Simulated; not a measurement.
# MoRu3: relaxation and properties, part 2 of 3

Aim: for MoRu3, find the equilibrium cell and see whether it has a gap, which orbitals make up the states near it and how charge is shared.

DFT r2SCAN, scalar-relativistic, plane waves, PAW. The steps go on from the part before.

### Step 3. The relaxation

Contents of input.yaml:

```yaml
crystal:
  lattice:
    - [5.4641810626, 0.0, 0.0]
    - [-2.7320905313, 4.7321196111, 0.0]
    - [0.0, 0.0, 4.34151218]
  atoms:
    - { symbol: Mo, position: [0.66666667, 0.33333333, 0.25] }
    - { symbol: Mo, position: [0.33333333, 0.66666667, 0.75] }
    - { symbol: Ru, position: [0.8338779, 0.1661221, 0.75] }
    - { symbol: Ru, position: [0.3322442, 0.1661221, 0.75] }
    - { symbol: Ru, position: [0.8338779, 0.6677558, 0.75] }
    - { symbol: Ru, position: [0.1661221, 0.8338779, 0.25] }
    - { symbol: Ru, position: [0.6677558, 0.8338779, 0.25] }
    - { symbol: Ru, position: [0.1661221, 0.3322442, 0.25] }
basis:
  ecutwfc: 500
kpoints:
  mp_grid: { grid: [6, 6, 8] }
hamiltonian:
  xc: r2scan
scf:
  occupations: { method: gaussian, width: 0.1 }
output:
  forces: true
  stress: true
  eigenvalues: true
relax:
  adjacent_minimum: "off"
  f_tol: 0.005
  max_steps: 80
  cell: { stress_tol: 0.05 }
```

Command:

```sh
> dft run input.yaml --threads 2 --pin off --max-ram 5120MiB --backend cpu --events-out ev --progress --plain --runs-dir out
```

Output:

```text
Warning: RAYON_NUM_THREADS=2 ignored (pool sized by the plan → 2); use --threads N
Engine: dft, aarch64-unknown-linux-gnu
Pseudopotentials: kind: paw
Pseudopotential: Mo, paw, valence charge 14, recommended cutoff 500 eV (meta_gga), Mo.paw
Pseudopotential: Ru, paw, valence charge 16, recommended cutoff 500 eV (meta_gga), Ru.paw
Functional definition: r2SCAN
  parameter k0 = 0.174
  parameter k1 = 0.065
  parameter a1 = 4.9479
  exchange = r2scan_x(k0 = k0, k1 = k1, a1 = a1)
  correlation = r2scan_c
Crystal: 8 atoms, lattice volume = 112.259 Å³
Basis set: ecut = 500 eV, 2859 PW (Γ), exchange–correlation on 160×160×128 points (64 copies of the dense FFT grid, shifted against one another)
Bands: 75, of which v1, the nominal top of the filled ones, is band 62 counted from 1 (61 counted from 0)
Symmetry: 24 space group operations
Space group: P63/mmc (ITA 194), of the structure as read, at distance tolerance 4.8e-5 Å
k-points: 35 of 288
Non-local potential: Mo, projectors of the file, l = 0: 3, l = 1: 2, l = 2: 2, l = 3: 1
Non-local potential: Ru, projectors of the file, l = 0: 3, l = 1: 2, l = 2: 2, l = 3: 1
PAW form: soft (Blöchl's): semilocal exchange-correlation on the pseudo side does not see the compensation charge
PAW frozen core: Mo, regenerated for the run's functional (the file was generated under x = pbe(κ = 0.804, μ = 0.2195149727645171), c = pbe(β = 0.06672455060314922))
PAW frozen core: Ru, regenerated for the run's functional (the file was generated under x = pbe(κ = 0.804, μ = 0.2195149727645171), c = pbe(β = 0.06672455060314922))
PAW one-centre angular grid: Mo, 590 points (default); XC on 160 Gauss nodes
PAW one-centre angular grid: Ru, 590 points (default); XC on 160 Gauss nodes
Initial density: superposition of atomic densities (neutral atoms: chi_scale 0, normalization atom), corrected by the library's trained network
Initial wavefunctions: pseudopotential atomic-orbital guess
Functional: x = r2scan, c = r2scan; τ floored in thin density (d = 2e-4 eV/Å³)
SCF iter   1: F=—  HF=-45279.765631 eV  |F-HF|=—  |Δ(HF+E_count)|=         —  Δρ=1.20e-2  dr2=9.55e-2  dr2_τ=8.53e-2  ethr=1.77e-3  ⟨swp⟩=5.0  Hψ=8332  notcnv=0
preconditioner: auto → Kerker (q_TF=auto, 2.774 Å⁻¹)  [metal: Δε(μ)=0.020 eV  Ē_g=4.940 eV  σ=0.100 eV  W_gap=0.11  n_scr=44 (ndim 8)  ℏωp=27.1 eV  f_vac=0.000  D(μ)=7.46/eV (n_scr^D=70)]
SCF iter   2: F=—  HF=-45279.839288 eV  |F-HF|=—  |Δ(HF+E_count)|=   7.37e-2  Δρ=6.92e-3  dr2=2.27e-2  dr2_τ=5.76e-3  ethr=7.70e-5  ⟨swp⟩=2.1  Hψ=4513  notcnv=0  defer=2
SCF iter   3: F=—  HF=-45279.845688 eV  |F-HF|=—  |Δ(HF+E_count)|=   6.40e-3  Δρ=3.72e-3  dr2=8.45e-3  dr2_τ=9.25e-4  ethr=1.83e-5  ⟨swp⟩=2.0  Hψ=3784  notcnv=0  defer=2
SCF iter   4: F=—  HF=-45279.848965 eV  |F-HF|=—  |Δ(HF+E_count)|=   3.28e-3  Δρ=6.60e-4  dr2=3.49e-4  dr2_τ=3.36e-5  ethr=6.82e-6  ⟨swp⟩=2.0  Hψ=3492  notcnv=0  defer=2
SCF iter   5: F=—  HF=-45279.849140 eV  |F-HF|=—  |Δ(HF+E_count)|=   1.75e-4  Δρ=1.37e-4  dr2=2.16e-5  dr2_τ=1.41e-6  ethr=2.81e-7  ⟨swp⟩=2.0  Hψ=4429  notcnv=0  defer=2
SCF iter   6: F=—  HF=-45279.849154 eV  |F-HF|=—  |Δ(HF+E_count)|=   1.38e-5  Δρ=4.19e-5  dr2=2.35e-6  dr2_τ=1.11e-7  ethr=1.74e-8  ⟨swp⟩=2.0  Hψ=3537  notcnv=0  defer=2
SCF iter   7: F=—  HF=-45279.849156 eV  |F-HF|=—  |Δ(HF+E_count)|=   1.60e-6  Δρ=1.03e-5  dr2=1.23e-7  dr2_τ=1.44e-8  ethr=1.89e-9  ⟨swp⟩=2.0  Hψ=3695  notcnv=0  defer=2
SCF iter   8: F=-45279.849156 eV  HF=-45279.849156 eV  |F-HF|=2.52e-9  |Δ(HF+E_count)|=   1.06e-7  Δρ=3.62e-6  dr2=1.85e-8  dr2_τ=9.60e-10  ethr=8.06e-11  ⟨swp⟩=8.4  Hψ=9529  notcnv=0
SCF 1 converged in 8 iterations: F = -45279.849156 eV  dr2 = 1.85e-8
relax step   1: F+E_penalty+E_count = -45279.84915581 eV  Δ(F+E_penalty+E_count) = +0.000e0 eV  max|allowed force component| = 9.051e-2 eV/Å  Δτ_max = 0.0000 Å  P = -1.384 GPa  Ω = 112.259 Å³  (8 SCF iters, dr2 threshold 1.00e-7 eV, accepted)
Crystal: 8 atoms, lattice volume = 111.105 Å³
Basis set: ecut = 500 eV, 2823 PW (Γ), exchange–correlation on 160×160×128 points (64 copies of the dense FFT grid, shifted against one another)
Initial density: handed on by an earlier stage of this run
Initial wavefunctions: those handed on with the density
iter 1 solved again at ethr=9.97e-6 eV; its pass at ethr=3.10e-3 eV (dr2=1.24e-2 eV) is discarded
SCF iter   1: F=—  HF=-45279.808607 eV  |F-HF|=—  |Δ(HF+E_count)|=         —  Δρ=2.34e-3  dr2=1.18e-2  dr2_τ=5.60e-2  ethr=9.97e-6  ⟨swp⟩=1.7  Hψ=10689  notcnv=0
preconditioner: auto → Kerker (q_TF=auto, 2.779 Å⁻¹)  [metal: Δε(μ)=0.018 eV  Ē_g=4.999 eV  σ=0.100 eV  W_gap=0.10  n_scr=44 (ndim 8)  ℏωp=27.3 eV  f_vac=0.000  D(μ)=7.63/eV (n_scr^D=82)]
SCF iter   2: F=—  HF=-45279.849360 eV  |F-HF|=—  |Δ(HF+E_count)|=   4.08e-2  Δρ=1.47e-3  dr2=3.05e-3  dr2_τ=9.08e-4  ethr=9.48e-6  ⟨swp⟩=2.0  Hψ=4483  notcnv=0
SCF iter   3: F=—  HF=-45279.849275 eV  |F-HF|=—  |Δ(HF+E_count)|=   8.49e-5  Δρ=6.01e-4  dr2=3.41e-4  dr2_τ=2.04e-5  ethr=2.46e-6  ⟨swp⟩=1.6  Hψ=2691  notcnv=0
SCF iter   4: F=—  HF=-45279.849357 eV  |F-HF|=—  |Δ(HF+E_count)|=   8.17e-5  Δρ=2.04e-4  dr2=8.86e-5  dr2_τ=5.68e-6  ethr=2.75e-7  ⟨swp⟩=2.0  Hψ=3650  notcnv=0
SCF iter   5: F=—  HF=-45279.849351 eV  |F-HF|=—  |Δ(HF+E_count)|=   6.17e-6  Δρ=1.32e-4  dr2=3.10e-5  dr2_τ=1.17e-6  ethr=7.14e-8  ⟨swp⟩=1.1  Hψ=2629  notcnv=0
SCF iter   6: F=-45279.849346 eV  HF=-45279.849347 eV  |F-HF|=2.45e-7  |Δ(HF+E_count)|=   4.12e-6  Δρ=2.44e-5  dr2=7.52e-7  dr2_τ=4.61e-8  ethr=6.45e-10  ⟨swp⟩=3.2  Hψ=10707  notcnv=0
SCF 2 converged in 6 iterations: F = -45279.849346 eV  dr2 = 7.52e-7
relax step   2: F+E_penalty+E_count = -45279.84934635 eV  Δ(F+E_penalty+E_count) = -1.905e-4 eV  max|allowed force component| = 2.766e-2 eV/Å  Δτ_max = 0.0060 Å  P = +2.020 GPa  Ω = 111.105 Å³  energy of the carried Pulay correction = +7.125e-4 eV  (6 SCF iters, dr2 threshold 8.00e-7 eV, rejected (line search))
Crystal: 8 atoms, lattice volume = 111.791 Å³
Basis set: ecut = 500 eV, 2847 PW (Γ), exchange–correlation on 160×160×128 points (64 copies of the dense FFT grid, shifted against one another)
iter 1 solved again at ethr=2.62e-6 eV; its pass at ethr=3.10e-3 eV (dr2=3.25e-3 eV) is discarded
SCF iter   1: F=—  HF=-45279.843158 eV  |F-HF|=—  |Δ(HF+E_count)|=         —  Δρ=1.20e-3  dr2=3.03e-3  dr2_τ=1.18e-2  ethr=2.62e-6  ⟨swp⟩=2.0  Hψ=10147  notcnv=0
preconditioner: auto → Kerker (q_TF=auto, 2.776 Å⁻¹)  [metal: Δε(μ)=0.016 eV  Ē_g=4.945 eV  σ=0.100 eV  W_gap=0.09  n_scr=44 (ndim 8)  ℏωp=27.2 eV  f_vac=0.000  D(μ)=7.60/eV (n_scr^D=70)]
SCF iter   2: F=—  HF=-45279.854236 eV  |F-HF|=—  |Δ(HF+E_count)|=   1.11e-2  Δρ=8.30e-4  dr2=1.09e-3  dr2_τ=2.88e-4  ethr=2.45e-6  ⟨swp⟩=2.0  Hψ=4495  notcnv=0
SCF iter   3: F=—  HF=-45279.854178 eV  |F-HF|=—  |Δ(HF+E_count)|=   5.76e-5  Δρ=3.03e-4  dr2=6.38e-5  dr2_τ=5.70e-6  ethr=8.80e-7  ⟨swp⟩=1.4  Hψ=2667  notcnv=0
SCF iter   4: F=—  HF=-45279.854206 eV  |F-HF|=—  |Δ(HF+E_count)|=   2.78e-5  Δρ=1.18e-4  dr2=2.41e-5  dr2_τ=2.63e-6  ethr=5.15e-8  ⟨swp⟩=2.7  Hψ=4760  notcnv=0
SCF iter   5: F=—  HF=-45279.854200 eV  |F-HF|=—  |Δ(HF+E_count)|=   6.33e-6  Δρ=8.07e-5  dr2=1.05e-5  dr2_τ=4.78e-7  ethr=1.95e-8  ⟨swp⟩=1.0  Hψ=2625  notcnv=0
SCF iter   6: F=—  HF=-45279.854205 eV  |F-HF|=—  |Δ(HF+E_count)|=   4.87e-6  Δρ=1.72e-5  dr2=4.29e-7  dr2_τ=2.22e-8  ethr=8.49e-9  ⟨swp⟩=2.2  Hψ=3572  notcnv=0
SCF iter   7: F=—  HF=-45279.854205 eV  |F-HF|=—  |Δ(HF+E_count)|=   4.13e-8  Δρ=2.81e-6  dr2=7.34e-9  dr2_τ=5.04e-10  ethr=3.46e-10  ⟨swp⟩=2.0  Hψ=3598  notcnv=0
SCF iter   8: F=—  HF=-45279.854205 eV  |F-HF|=—  |Δ(HF+E_count)|=   4.55e-9  Δρ=9.75e-7  dr2=1.45e-9  dr2_τ=8.45e-11  ethr=5.92e-12  ⟨swp⟩=2.0  Hψ=4758  notcnv=0
SCF iter   9: F=-45279.854205 eV  HF=-45279.854205 eV  |F-HF|=7.28e-12  |Δ(HF+E_count)|=  1.46e-11  Δρ=1.44e-7  dr2=1.78e-11  dr2_τ=1.38e-12  ethr=1.00e-12  ⟨swp⟩=3.0  Hψ=11196  notcnv=0
SCF 3 converged in 9 iterations: F = -45279.854205 eV  dr2 = 1.78e-11
relax step   3: F+E_penalty+E_count = -45279.85420473 eV  Δ(F+E_penalty+E_count) = -5.049e-3 eV  max|allowed force component| = 1.153e-2 eV/Å  Δτ_max = 0.0040 Å  P = -0.021 GPa  Ω = 111.791 Å³  energy of the carried Pulay correction = +2.881e-4 eV  (9 SCF iters, accepted)
Crystal: 8 atoms, lattice volume = 111.785 Å³
iter 1 solved again at ethr=2.21e-8 eV; its pass at ethr=3.10e-3 eV (dr2=2.74e-5 eV) is discarded
SCF iter   1: F=—  HF=-45279.854093 eV  |F-HF|=—  |Δ(HF+E_count)|=         —  Δρ=1.11e-4  dr2=2.49e-5  dr2_τ=2.84e-4  ethr=2.21e-8  ⟨swp⟩=2.1  Hψ=8104  notcnv=0
preconditioner: auto → Kerker (q_TF=auto, 2.776 Å⁻¹)  [metal: Δε(μ)=0.015 eV  Ē_g=4.951 eV  σ=0.100 eV  W_gap=0.08  n_scr=44 (ndim 8)  ℏωp=27.2 eV  f_vac=0.000  D(μ)=7.61/eV (n_scr^D=70)]
SCF iter   2: F=—  HF=-45279.854229 eV  |F-HF|=—  |Δ(HF+E_count)|=   1.36e-4  Δρ=5.02e-5  dr2=1.92e-6  dr2_τ=6.55e-7  ethr=2.01e-8  ⟨swp⟩=2.0  Hψ=4793  notcnv=0
SCF iter   3: F=—  HF=-45279.854229 eV  |F-HF|=—  |Δ(HF+E_count)|=   3.37e-7  Δρ=2.86e-5  dr2=1.34e-6  dr2_τ=1.03e-7  ethr=1.55e-9  ⟨swp⟩=2.5  Hψ=3495  notcnv=0
SCF iter   4: F=—  HF=-45279.854229 eV  |F-HF|=—  |Δ(HF+E_count)|=   1.13e-7  Δρ=1.04e-5  dr2=2.11e-7  dr2_τ=1.65e-8  ethr=1.08e-9  ⟨swp⟩=2.3  Hψ=3317  notcnv=0
SCF iter   5: F=—  HF=-45279.854229 eV  |F-HF|=—  |Δ(HF+E_count)|=   2.98e-8  Δρ=4.92e-6  dr2=3.41e-8  dr2_τ=1.60e-9  ethr=1.70e-10  ⟨swp⟩=2.0  Hψ=3592  notcnv=0
SCF iter   6: F=-45279.854229 eV  HF=-45279.854229 eV  |F-HF|=2.53e-9  |Δ(HF+E_count)|=   1.11e-9  Δρ=1.58e-6  dr2=4.60e-9  dr2_τ=6.82e-11  ethr=6.70e-12  ⟨swp⟩=4.0  Hψ=9096  notcnv=0
SCF 4 converged in 6 iterations: F = -45279.854229 eV  dr2 = 4.60e-9
relax step   4: F+E_penalty+E_count = -45279.85422873 eV  Δ(F+E_penalty+E_count) = -2.400e-5 eV  max|allowed force component| = 8.977e-4 eV/Å  Δτ_max = 0.0006 Å  P = +0.000 GPa  Ω = 111.785 Å³  energy of the carried Pulay correction = +2.921e-4 eV  (6 SCF iters, dr2 threshold 8.31e-9 eV, accepted)
Initial wavefunctions: pseudopotential atomic-orbital guess (no wavefunctions were taken with the density)
iter 1 solved again at ethr=1.08e-7 eV; its pass at ethr=3.10e-3 eV (dr2=1.34e-4 eV) is discarded
SCF iter   1: F=—  HF=-45279.853940 eV  |F-HF|=—  |Δ(HF+E_count)|=         —  Δρ=1.71e-5  dr2=4.53e-8  dr2_τ=4.12e-7  ethr=1.08e-7  ⟨swp⟩=3.2  Hψ=15375  notcnv=0
eigensolver tolerance schedule: the retry pair's looser diagonalisation over-reported the residual by 2959.64 of it (diagonalisation noise at 0.12 of the residual, at the tolerance the schedule requests for it); recorded, not acted on — ethr = c·dr2/N_el stays at c = 1.0e-1
SCF iter   2: F=—  HF=-45279.853942 eV  |F-HF|=—  |Δ(HF+E_count)|=   1.63e-6  Δρ=8.86e-6  dr2=1.56e-8  dr2_τ=1.06e-8  ethr=3.65e-11  ⟨swp⟩=3.0  Hψ=5538  notcnv=0
SCF iter   3: F=—  HF=-45279.853942 eV  |F-HF|=—  |Δ(HF+E_count)|=   1.62e-8  Δρ=2.83e-6  dr2=1.27e-8  dr2_τ=2.37e-9  ethr=1.26e-11  ⟨swp⟩=2.0  Hψ=3773  notcnv=0
SCF iter   4: F=—  HF=-45279.853942 eV  |F-HF|=—  |Δ(HF+E_count)|=  6.26e-10  Δρ=5.62e-7  dr2=3.52e-10  dr2_τ=3.37e-11  ethr=1.02e-11  ⟨swp⟩=1.9  Hψ=2799  notcnv=0
SCF iter   5: F=-45279.853942 eV  HF=-45279.853942 eV  |F-HF|=2.91e-11  |Δ(HF+E_count)|=  6.55e-11  Δρ=2.29e-7  dr2=6.19e-11  dr2_τ=2.10e-11  ethr=1.00e-12  ⟨swp⟩=4.5  Hψ=9292  notcnv=0
SCF 5 converged in 5 iterations: F = -45279.853942 eV  dr2 = 6.19e-11
relax step   5: F+E_penalty+E_count = -45279.85394181 eV  Δ(F+E_penalty+E_count) = +2.869e-4 eV  max|allowed force component| = 9.160e-4 eV/Å  Δτ_max = 0.0000 Å  P = -0.002 GPa  Ω = 111.785 Å³  stress off target by 1.32e-2 GPa  SCF on the basis re-selected at this cell (its energy is not comparable with the rows above)  (5 SCF iters)
basis re-selected at this cell: Δ(F+E_penalty+E_count) = +2.869e-4 eV, ΔP = -0.002 GPa vs the last step (what re-selecting the basis moved, of the pressure what is left beyond the Pulay correction that the steps carried, after the strain that the cell walked since its last selection, with what the two solves' SCF thresholds leave and, on support functions, any second-order correction that the steps lacked; it is no measure of the basis error at this ecutwfc). This SCF's stress stands 1.32e-2 GPa from its target on what of the cell is left free (relax.cell.stress_tol is 5.00e-2 GPa) and its largest allowed force component is 9.16e-4 eV/Å (relax.f_tol is 5.00e-3 eV/Å): within both
SCF converged after 5 iterations
Free energy (F): -45279.853942 eV
Harris-Foulkes:  -45279.853942 eV  (|F-HF|=2.91e-11)
Internal energy: -45279.815905 eV  (E = F + TS)
E sigma→0 (E₀):  -45279.834924 eV
Entropy (-TS):   -0.038036 eV (-4.755 meV/atom)
Fermi energy:    22.647155 eV
--- Per-component energies (eV) ---
  E_band       = -535.285759
  E_kinetic    = 3969.360988
  E_local      = -9185.190239  (includes V_loc(G=0)·N_el)
  E_nonlocal   = 2341.906058
  E_hartree    = 2984.159306
  E_xc         = -1463.933886
  E_vxc        = -2116.715788  (∫ρ·V_xc dr)
  E_paw        = -27308.131019  (= ΣΔE_a)
  E_vpaw       = -1660.091270  (= ΣTr[D̂ρ^β])
  E_aug_tail   = 0.000583  (compensation charges beyond the density's cutoff)
  E_vtau       = 147.125662  (kinetic-family band-sum trace: ∫τ·v_τ [+ j·A + Jᵃ·Aᵃ] dr)
  E_ewald      = -16615.679555
  E_core_change = -2.308141  (= ΣΔE_core)
  E_smearing   = -0.038036  (= −TS)
  E_closure    = 0.000000  (closes the sum)
  Σ components = -45279.853942   (vs F -45279.853942, Δ=0.00e0)
--- Forces (eV/Å), atoms counted from 1 ---
  atom   1  Mo     0.00000000     0.00000000    -0.00000000
  atom   2  Mo    -0.00000000    -0.00000000     0.00000000
  atom   3  Ru     0.00079332    -0.00045802     0.00000000
  atom   4  Ru    -0.00079332    -0.00045802     0.00000000
  atom   5  Ru     0.00000000     0.00091605     0.00000000
  atom   6  Ru    -0.00079332     0.00045802    -0.00000000
  atom   7  Ru     0.00079332     0.00045802    -0.00000000
  atom   8  Ru    -0.00000000    -0.00091605    -0.00000000
  max |Σ_I F_I| component: 1.63e-18 eV/Å
--- Stress (GPa, compression-positive) ---
        0.003475      -0.000000       0.000000
        0.000000       0.003475       0.000000
        0.000000       0.000000      -0.013154
  P = ⅓ Tr σ = -0.0021 GPa (-0.021 kbar)
--- Band table (eV; the first three rows and the last of 35) ---
  k-point 0: bands = ["-52.1938", "-52.0803", "-52.0803", "-52.0580", "-52.0146", "-52.0146", "-40.1600", "-40.1588", "-21.7801", "-21.7758", "-21.5932", "-21.5223", "-21.5223", "-21.4816", "-21.4816", "-21.4516", "-21.4516", "-21.2666", "-21.1156", "-21.1156", "-21.0239", "-21.0239", "-21.0098", "-21.0097", "-21.0097", "-20.9875", "-13.5117", "-13.5117", "-13.5023", "-13.5023", "-13.4864", "-13.4745", "14.7985", "16.6930", "16.7311", "16.7311", "16.7691", "17.4301", "17.4301", "17.4443", "17.5386", "17.5386", "17.6228", "19.8855", "20.1381", "20.1381", "20.5456", "20.5456", "20.6384", "20.9399", "21.1706", "21.1706", "21.2958", "21.2958", "21.3418", "21.3418", "21.5000", "21.5000", "21.6648", "21.8438", "21.8438", "22.2725", "24.3905", "24.3956", "24.8034", "24.8749", "24.9042", "24.9042", "25.3844", "25.3844", "25.7360", "25.7360", "26.0157", "26.0157", "27.6238"]
  k-point 1: bands = ["-52.1886", "-52.0778", "-52.0778", "-52.0632", "-52.0171", "-52.0171", "-40.1602", "-40.1590", "-21.7806", "-21.7622", "-21.5973", "-21.5973", "-21.5847", "-21.4800", "-21.4800", "-21.3886", "-21.3886", "-21.2562", "-21.1100", "-21.1100", "-21.0304", "-21.0245", "-21.0245", "-21.0039", "-21.0039", "-20.9983", "-13.5104", "-13.5104", "-13.5014", "-13.5014", "-13.4866", "-13.4771", "14.9822", "16.7504", "16.8143", "16.8143", "16.8509", "16.8970", "16.8970", "16.9846", "18.2070", "18.2225", "18.2225", "19.8178", "19.8178", "19.8950", "20.0189", "20.4595", "20.4595", "20.4803", "20.4803", "20.7028", "21.1608", "21.1608", "21.4431", "21.4431", "22.0802", "22.0802", "22.2448", "22.6205", "22.6205", "22.6654", "23.8491", "24.3251", "24.6591", "24.7912", "24.9157", "24.9157", "25.3421", "25.3421", "25.7169", "25.7169", "25.7419", "25.7419", "27.3157"]
  k-point 2: bands = ["-52.1739", "-52.0780", "-52.0707", "-52.0707", "-52.0242", "-52.0242", "-40.1605", "-40.1596", "-21.7804", "-21.7438", "-21.6589", "-21.6589", "-21.5457", "-21.5457", "-21.5402", "-21.2765", "-21.2765", "-21.2264", "-21.1009", "-21.1009", "-21.0919", "-21.0291", "-21.0259", "-21.0259", "-20.9961", "-20.9961", "-13.5069", "-13.5069", "-13.4995", "-13.4995", "-13.4877", "-13.4831", "15.4975", "16.5786", "16.5786", "16.6764", "16.9074", "17.0222", "17.0222", "17.0553", "18.7216", "18.7981", "18.7981", "18.8365", "18.8365", "18.9087", "20.3422", "20.3422", "20.4119", "20.4628", "20.7706", "20.7706", "20.9628", "20.9628", "21.5429", "21.5429", "22.2253", "22.5594", "22.5594", "22.7573", "23.7312", "23.9185", "23.9185", "24.0217", "24.5431", "24.7562", "24.8046", "24.8046", "24.9515", "24.9515", "25.5381", "25.5381", "25.5979", "25.5979", "26.5373"]
  k-point 34: bands = ["-52.0868", "-52.0868", "-52.0867", "-52.0867", "-52.0475", "-52.0475", "-40.1618", "-40.1618", "-21.6068", "-21.6068", "-21.5971", "-21.5971", "-21.5501", "-21.5501", "-21.3481", "-21.3481", "-21.2914", "-21.2914", "-21.1628", "-21.1628", "-21.1623", "-21.1623", "-21.0493", "-21.0493", "-21.0340", "-21.0340", "-13.5303", "-13.5303", "-13.5265", "-13.5265", "-13.4867", "-13.4867", "17.8346", "17.8346", "17.8469", "17.8469", "17.9360", "17.9360", "18.2920", "18.2920", "18.8977", "18.8977", "19.3039", "19.3039", "19.4070", "19.4070", "19.5018", "19.5018", "19.9386", "19.9386", "19.9579", "19.9579", "20.1181", "20.1181", "20.3919", "20.3919", "21.6181", "21.6181", "21.8004", "21.8004", "21.9727", "21.9727", "22.2322", "22.2322", "24.0897", "24.0897", "24.6384", "24.6384", "25.0006", "25.0006", "25.1696", "25.1696", "25.2194", "25.2194", "25.9134"]
--- Relaxed structure (4 steps of the walk, 3 accepted, 1 SCFs on fresh bases) ---
  F+E_penalty+E_count = -45279.85394181 eV   max|allowed force component| = 9.160e-4 eV/Å   (the final SCF, on the basis selected at the relaxed cell)
  cell:  # Å, volume = 111.7847 Å³
    - [5.463381772199993, 1.8615598562854386e-32, 0.0]
    - [-2.7316908860999964, 4.731427405298041, -3.5739387004800653e-19]
    - [0.0, -3.2789319953639227e-19, 4.324426852161501]
  atoms:
    - { symbol: Mo, position: [0.6666666666666665, 0.33333333333333326, 0.25] }
    - { symbol: Mo, position: [0.33333333333333326, 0.6666666666666665, 0.7500000000000001] }
    - { symbol: Ru, position: [0.8333953470578359, 0.16660465294216398, 0.7500000000000001] }
    - { symbol: Ru, position: [0.33320930588432796, 0.16660465294216398, 0.7500000000000001] }
    - { symbol: Ru, position: [0.8333953470578359, 0.6667906941156719, 0.7500000000000001] }
    - { symbol: Ru, position: [0.16660465294216398, 0.8333953470578358, 0.25] }
    - { symbol: Ru, position: [0.6667906941156718, 0.8333953470578358, 0.25] }
    - { symbol: Ru, position: [0.16660465294216398, 0.33320930588432796, 0.25] }
```

Run time: 85 s. Hardware: 2 threads of Arm Neoverse V2, shared host; peak memory 0.76 GiB.

The steps of the relaxation:

```csv
step,E - E(step 1) (eV/cell),largest force component (eV/Å),pressure (GPa),volume (Å³)
1,0.0000,0.0905,-1.38,112.26
2,-0.0002,0.0277,2.02,111.11
3,-0.0050,0.0115,-0.02,111.79
4,-0.0051,0.0009,0.00,111.78
5,-0.0048,0.0009,0.00,111.78
```

Step 1 is the start. Step 5 repeats the geometry before it on a plane-wave basis chosen anew for that cell, so its energy need not be comparable with the rows above. Step 2 was tried and not accepted.

|  | before | after | change |
| --- | --- | --- | --- |
| a (Å) | 5.464 | 5.463 | 0.0 % |
| b (Å) | 5.464 | 5.463 | 0.0 % |
| c (Å) | 4.342 | 4.324 | -0.4 % |
| volume (Å³/atom) | 14.03 | 13.97 | -0.4 % |
| shortest distance (Å) | 2.680 | 2.676 | -0.2 % |
| space group (0.01 Å) | P6_3/mmc | P6_3/mmc | same |

Forces and stress were held to the start's 24 operations: a distortion of lower symmetry was not tested.

(Continued in part 3 of 3.)
